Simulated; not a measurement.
# NbWCN: one candidate of a structure search, part 2 of 2

Where does this trial cell of NbWCN go when cell and atoms are let free?

DFT PBE, scalar-relativistic, plane waves, PAW. The steps go on from the part before.

## Step 4: Final relaxation

The end of the coarse run is made exact in the group found at a tolerance of 0.06 Å and reduced to its primitive cell.

File input.yaml:

```yaml
crystal:
  lattice:
    - [3.1504823464, 0.0, 0.0]
    - [-1.5752411732, 2.7283977461, 0.0]
    - [0.0, 0.0, 6.0287327029]
  atoms:
    - { symbol: Nb, position: [0.3333333333, 0.6666666667, 0.4801603092] }
    - { symbol: W, position: [0.6666666667, 0.3333333333, 0.9735083048] }
    - { symbol: C, position: [0.6666666667, 0.3333333333, 0.6494351921] }
    - { symbol: "N", position: [0.3333333333, 0.6666666667, 0.146896224] }
basis:
  ecutwfc: 420
kpoints:
  mp_grid: { grid: [18, 18, 8] }
hamiltonian:
  xc: pbe
scf:
  occupations: { method: gaussian, width: 0.1 }
output:
  forces: true
  stress: true
  eigenvalues: true
  write_density: true
  write_potential: true
  elf: true
  volumetric_format: npy
relax:
  adjacent_minimum: "off"
  f_tol: 0.01
  max_steps: 80
  cell: { stress_tol: 0.05 }
```

Run with:

```console
$ dft run input.yaml --threads 1 --pin off --max-ram 2560MiB --backend cpu --events-out ev --progress --plain --runs-dir out
```

What it wrote (excerpt; [...] marks lines left out):

```text
Warning: RAYON_NUM_THREADS=1 ignored (pool sized by the plan → 1); use --threads N
[...]
Pseudopotentials: kind: paw
Pseudopotential: Nb, paw, valence charge 13, recommended cutoff 420 eV (normal), Nb.paw
Pseudopotential: W, paw, valence charge 14, recommended cutoff 420 eV (normal), W.paw
Pseudopotential: C, paw, valence charge 4, recommended cutoff 420 eV (normal), C.paw
Pseudopotential: N, paw, valence charge 5, recommended cutoff 420 eV (normal), N.paw
Functional definition: PBE
[...]
Crystal: 4 atoms, lattice volume = 51.822 Å³
Basis set: ecut = 420 eV, 1005 PW (Γ), exchange–correlation on 48×48×90 points (8 copies of the dense FFT grid, shifted against one another)
Bands: 22, of which v1, the nominal top of the filled ones, is band 18 counted from 1 (17 counted from 0)
Symmetry: 6 space group operations
Space group: P3m1 (ITA 156), of the structure as read, at distance tolerance 3.7e-5 Å
[...]
       -0.019082       0.000000      -0.000000
        0.000000      -0.019082       0.000000
       -0.000000       0.000000      -0.013634
  P = ⅓ Tr σ = -0.0173 GPa (-0.173 kbar)
--- Band table (eV; the first three rows and the last of 266) ---
[... band rows left out ...]
[...]
--- Relaxed structure (4 steps of the walk, 4 accepted, 1 SCFs on fresh bases) ---
  F+E_penalty+E_count = -15572.11339512 eV   max|allowed force component| = 3.845e-3 eV/Å   (the final SCF, on the basis selected at the relaxed cell)
  cell:  # Å, volume = 51.8283 Å³
    - [3.1465807745688075, 0.0, 3.2018906993420917e-19]
    - [-1.5732903872844037, 2.7250188858363034, -1.6009453496710384e-19]
    - [6.127107232482497e-19, 4.9829084731199696e-33, 6.044476924505762]
  atoms:
    - { symbol: Nb, position: [0.3333333333333333, 0.6666666666666666, 0.47985395241068773] }
    - { symbol: W, position: [0.6666666666666666, 0.33333333333333326, 0.9733237590464277] }
    - { symbol: C, position: [0.6666666666666666, 0.33333333333333326, 0.6494938026534781] }
    - { symbol: N, position: [0.3333333333333333, 0.6666666666666666, 0.14732851598940624] }
```

Wall time 2.1 min (1 thread of AMD EPYC 7R43 (Zen 3), shared host); peak memory 0.64 GiB.

The steps of the relaxation:

| step | energy from step 1 (eV/cell) | largest force component (eV/Å) | pressure (GPa) | volume (Å³) |
| --- | --- | --- | --- | --- |
| 1 | 0.0000 | 0.0464 | 0.25 | 51.82 |
| 2 | -0.0004 | 0.0174 | 0.10 | 51.81 |
| 3 | -0.0003 | 0.0077 | -0.06 | 51.84 |
| 4 | -0.0004 | 0.0038 | -0.02 | 51.83 |
| 5 | -0.0004 | 0.0038 | -0.02 | 51.83 |

Step 1 is the start. Step 5 repeats the geometry before it on a plane-wave basis chosen anew for that cell, so its energy need not be comparable with the rows above.

|  | before | after | change |
| --- | --- | --- | --- |
| a (Å) | 3.150 | 3.147 | -0.1 % |
| b (Å) | 3.150 | 3.147 | -0.1 % |
| c (Å) | 6.029 | 6.044 | +0.3 % |
| volume (Å³/atom) | 12.96 | 12.96 | 0.0 % |
| shortest distance (Å) | 1.954 | 1.957 | +0.2 % |
| space group (0.01 Å) | P3m1 | P3m1 | same |

Forces and stress were held to the start's 6 operations: a distortion of lower symmetry was not tested.

Density in a lattice plane of the grid's cell (edges 3.15 and 6.04 Å, at 0.333 of the third edge), which holds W and C.

Ten even steps from '0' (0.09 e/Å³) to '9' (5.24 e/Å³):
```
000003898973
000001589851
000000134310
000000111110
000000122210
000000133310
000001233321
000001223221
000000112110
011100000000
011100000000
000000000000
000000000000
000000000000
000000000000
000000000000
000000000000
000000133310
000001489841
000003898973
```
Columns run along the first of these edges and rows up along the second, over one cell in 12 and 20 even steps from the bottom left corner. Atoms in the plane (fractional): W at (0.67, 0.97), C at (0.67, 0.65).

ELF in the same plane.

Ten even steps from ' ' (0.06) to '@' (0.80):
```
..::--::::**%%==..==%%**
..::--::..==##%%##%%##==
..::::::....--++**++--..
::::..::::--==++**++==--
++::..::==##@@@@@@@@@@##
**::  ..++%%@@**++**@@%%
++..  ..++%%%%::  ::%%%%
==..  ..==%%@@**==**@@%%
::..::::::**@@@@@@@@@@++
::--==--::--**%%%%%%**--
::==++==::..::==++==::..
..::--::..  ..::::::..  
              ......    
........................
--======--::..........::
++******++--....  ....::
++**##**++::....::....::
--******--::--**##**--..
::==++==::--##%%%%%%##--
..::--::::++%%==..==%%++
```
Columns run along the first of these edges and rows up along the second, over one cell in 12 and 20 even steps from the bottom left corner. Atoms in the plane (fractional): W at (0.67, 0.97), C at (0.67, 0.65).

Both are smooth fields of the valence electrons: close to the nuclei they are not physical.

Maxima of ELF outside the ion cores: 0.83 beside N, off the lines to its neighbours, 0.6 Å from N; 0.83 on the N–Nb line, 0.7 Å from N; 0.82 in the shell around C, 0.6 Å from C.

## Step 5: What came out

What follows sums up all 2 parts. Changes of volume or cell count from the first structure of part 1.

| quantity | value |
| --- | --- |
| symmetry at the end (tolerance 0.05 Å) | space group P3m1 (No. 156) |
| conventional cell | a = 3.147 Å, b = 3.147 Å, c = 6.044 Å, α = 90.00°, β = 90.00°, γ = 120.00° |
| volume | 12.96 Å³/atom |
| energy over the elements (uncorrected; H, N, O, F and Cl as molecules) | -0.01 eV/atom |
| gap on the mesh | none (metal) |

What this shows: The space group P3m1 (No. 156) is kept, and the volume per atom grows by 13.1 % from the first guess. The formation energy of this structure is too near zero to say whether it is bound against the elements. No finished test with a distortion of lower symmetry is shown, so the end may be a saddle point. The runs treat W without spin-orbit coupling. Other magnetic orders were not searched.
